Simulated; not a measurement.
# Molecular dynamics of Li$_{5}$NbO$_{5}$

Input:

```yaml
crystal:
  lattice:
    - [2.934006, -4.791265, 0.0]
    - [2.934006, 4.791265, 0.0]
    - [-2.327639, 0.0, 8.977]
  atoms:
    - { symbol: Li, position: [-0.01015925, 0.70723667, 0.41557476] }
    - { symbol: Li, position: [0.74131403, 0.51903456, 0.04436672] }
    - { symbol: Li, position: [0.31435466, 0.61870179, 0.22793121] }
    - { symbol: Li, position: [0.68088957, -0.06572118, 0.92529694] }
    - { symbol: Li, position: [0.57379481, 0.78317763, 0.52153964] }
    - { symbol: Li, position: [0.50469652, 0.25176455, 0.46449572] }
    - { symbol: Li, position: [0.31537257, 1.06196832, 0.07297707] }
    - { symbol: Li, position: [0.60966851, 0.29361619, 0.74432133] }
    - { symbol: Li, position: [0.19601714, 0.4717731, 0.92934062] }
    - { symbol: Li, position: [1.01662901, 0.30799463, 0.5800535] }
    - { symbol: Nb, position: [0.94605964, 0.12469812, 0.268085] }
    - { symbol: Nb, position: [0.06435125, 0.87417098, 0.73402334] }
    - { symbol: O, position: [0.99061298, 0.36098957, 0.12944557] }
    - { symbol: O, position: [0.23860874, 0.48844058, 0.420372] }
    - { symbol: O, position: [0.28853196, 0.96772608, 0.58115115] }
    - { symbol: O, position: [0.36800972, 0.21144703, 0.89232211] }
    - { symbol: O, position: [0.13592682, 0.92784551, 0.25238847] }
    - { symbol: O, position: [0.82831832, 0.02170233, 0.76955422] }
    - { symbol: O, position: [0.59071422, 0.84582811, 0.10794691] }
    - { symbol: O, position: [0.77177562, 0.03247991, 0.42809901] }
    - { symbol: O, position: [0.76830195, 0.54972162, 0.57293115] }
    - { symbol: O, position: [-0.01634798, 0.62227204, 0.86569021] }
basis:
  ecutwfc: 420.0
kpoints:
  mp_grid: { grid: [2, 2, 1] }
hamiltonian:
  xc: pbe
  dispersion: d3bj
scf:
  occupations: { method: fermi_dirac, width: 0.05 }
  lower_state_search: "off"
md:
  timestep: 1
  n_steps: 400
  ensemble: nvt_langevin
  temperature: 910.0
  initial_velocities: maxwell_boltzmann
  seed: 520277
  friction: 0.01
```

Command:

```bash
$ dft run input.yaml --threads 1 --pin off --max-ram 3072MiB --backend cpu --events-out ev --progress --plain --runs-dir out
```

It goes on from the last frame of an earlier run, with new velocities.

Output, in part (step lines):

```
md step     0: t =     0.00 fs  T =   868.6 K  F+E_penalty+E_count = -16851.85912152 eV  E_kin = 2.470159 eV  (10 SCF iters)
md step     1: t =     1.00 fs  T =   851.6 K  F+E_penalty+E_count = -16851.78304818 eV  E_kin = 2.421570 eV  (9 SCF iters)
md step     2: t =     2.00 fs  T =   825.5 K  F+E_penalty+E_count = -16851.70795802 eV  E_kin = 2.347419 eV  (9 SCF iters)
md step     3: t =     3.00 fs  T =   786.7 K  F+E_penalty+E_count = -16851.63153467 eV  E_kin = 2.237268 eV  (9 SCF iters)
md step     4: t =     4.00 fs  T =   780.2 K  F+E_penalty+E_count = -16851.56213524 eV  E_kin = 2.218744 eV  (9 SCF iters)
md step     5: t =     5.00 fs  T =   798.6 K  F+E_penalty+E_count = -16851.50179673 eV  E_kin = 2.270920 eV  (7 SCF iters)
md step     6: t =     6.00 fs  T =   782.2 K  F+E_penalty+E_count = -16851.44830707 eV  E_kin = 2.224429 eV  (7 SCF iters)
md step     7: t =     7.00 fs  T =   793.2 K  F+E_penalty+E_count = -16851.40563733 eV  E_kin = 2.255673 eV  (7 SCF iters)
[... lines left out ...]
md step   400: t =   400.00 fs  T =   669.4 K  F+E_penalty+E_count = -16851.94356865 eV  E_kin = 1.903507 eV  (8 SCF iters)
```

The steps, from the saved trajectory:

```json
{"time (fs)": "0.0", "T (K)": "869", "potential energy less start (eV)": "0.000"}
{"time (fs)": "13.0", "T (K)": "842", "potential energy less start (eV)": "0.401"}
{"time (fs)": "26.0", "T (K)": "1107", "potential energy less start (eV)": "-0.287"}
{"time (fs)": "39.0", "T (K)": "1096", "potential energy less start (eV)": "-0.038"}
{"time (fs)": "52.0", "T (K)": "1023", "potential energy less start (eV)": "0.231"}
{"time (fs)": "65.0", "T (K)": "1158", "potential energy less start (eV)": "-0.248"}
{"time (fs)": "78.0", "T (K)": "1051", "potential energy less start (eV)": "0.026"}
{"time (fs)": "91.0", "T (K)": "977", "potential energy less start (eV)": "0.510"}
{"time (fs)": "104.0", "T (K)": "1179", "potential energy less start (eV)": "-0.022"}
{"time (fs)": "117.0", "T (K)": "826", "potential energy less start (eV)": "0.590"}
{"time (fs)": "130.0", "T (K)": "943", "potential energy less start (eV)": "0.013"}
{"time (fs)": "143.0", "T (K)": "898", "potential energy less start (eV)": "-0.245"}
{"time (fs)": "156.0", "T (K)": "1127", "potential energy less start (eV)": "-0.982"}
{"time (fs)": "169.0", "T (K)": "1070", "potential energy less start (eV)": "-0.738"}
{"time (fs)": "182.0", "T (K)": "1029", "potential energy less start (eV)": "-0.987"}
{"time (fs)": "195.0", "T (K)": "901", "potential energy less start (eV)": "-0.684"}
{"time (fs)": "208.0", "T (K)": "1039", "potential energy less start (eV)": "-0.666"}
{"time (fs)": "221.0", "T (K)": "1045", "potential energy less start (eV)": "-0.620"}
{"time (fs)": "234.0", "T (K)": "930", "potential energy less start (eV)": "0.297"}
{"time (fs)": "247.0", "T (K)": "909", "potential energy less start (eV)": "0.246"}
{"time (fs)": "260.0", "T (K)": "1149", "potential energy less start (eV)": "-0.183"}
{"time (fs)": "273.0", "T (K)": "1073", "potential energy less start (eV)": "-0.388"}
{"time (fs)": "286.0", "T (K)": "978", "potential energy less start (eV)": "-0.472"}
{"time (fs)": "299.0", "T (K)": "801", "potential energy less start (eV)": "-0.454"}
{"time (fs)": "312.0", "T (K)": "837", "potential energy less start (eV)": "-0.747"}
{"time (fs)": "325.0", "T (K)": "759", "potential energy less start (eV)": "-0.537"}
{"time (fs)": "338.0", "T (K)": "1042", "potential energy less start (eV)": "-0.909"}
{"time (fs)": "351.0", "T (K)": "1031", "potential energy less start (eV)": "-0.936"}
{"time (fs)": "364.0", "T (K)": "851", "potential energy less start (eV)": "-0.683"}
{"time (fs)": "377.0", "T (K)": "731", "potential energy less start (eV)": "-0.224"}
{"time (fs)": "390.0", "T (K)": "716", "potential energy less start (eV)": "-0.215"}
```

All steps were run. A run of 0.4 ps of so small a system gives no equilibrium averages. Limits of this set-up: coarse k mesh.

Mean squared displacements from the first frame to the last, about the centre of mass: Li 0.46 Å², Nb 0.05 Å², O 0.17 Å².

Last frame:

```xyz
22
Lattice="2.9340 -4.7913 0.0000 2.9340 4.7913 0.0000 -2.3276 0.0000 8.9770" Properties=species:S:1:pos:R:3
Li 1.814 4.319 4.315
Li 4.006 -0.555 0.850
Li 2.638 2.253 2.780
Li 0.634 -2.379 8.831
Li 2.806 1.934 5.134
Li 1.880 -0.464 4.771
Li 3.604 3.373 1.051
Li 1.808 -1.704 6.924
Li -0.236 1.215 9.172
Li 3.000 -3.346 5.504
Nb 2.801 -3.465 2.647
Nb 1.522 4.118 7.154
O 3.931 -2.167 1.708
O 1.394 1.562 4.148
O 2.995 3.827 5.957
O -0.138 -0.695 8.670
O 3.235 4.273 2.512
O 1.347 -3.611 6.969
O 4.451 1.360 1.199
O 1.540 -3.453 4.005
O 3.103 -1.251 5.707
O 0.062 3.261 8.308
```

Time of the run: 21 min on 1 thread of Arm Neoverse V2 (shared host), peak memory 0.52 GiB.
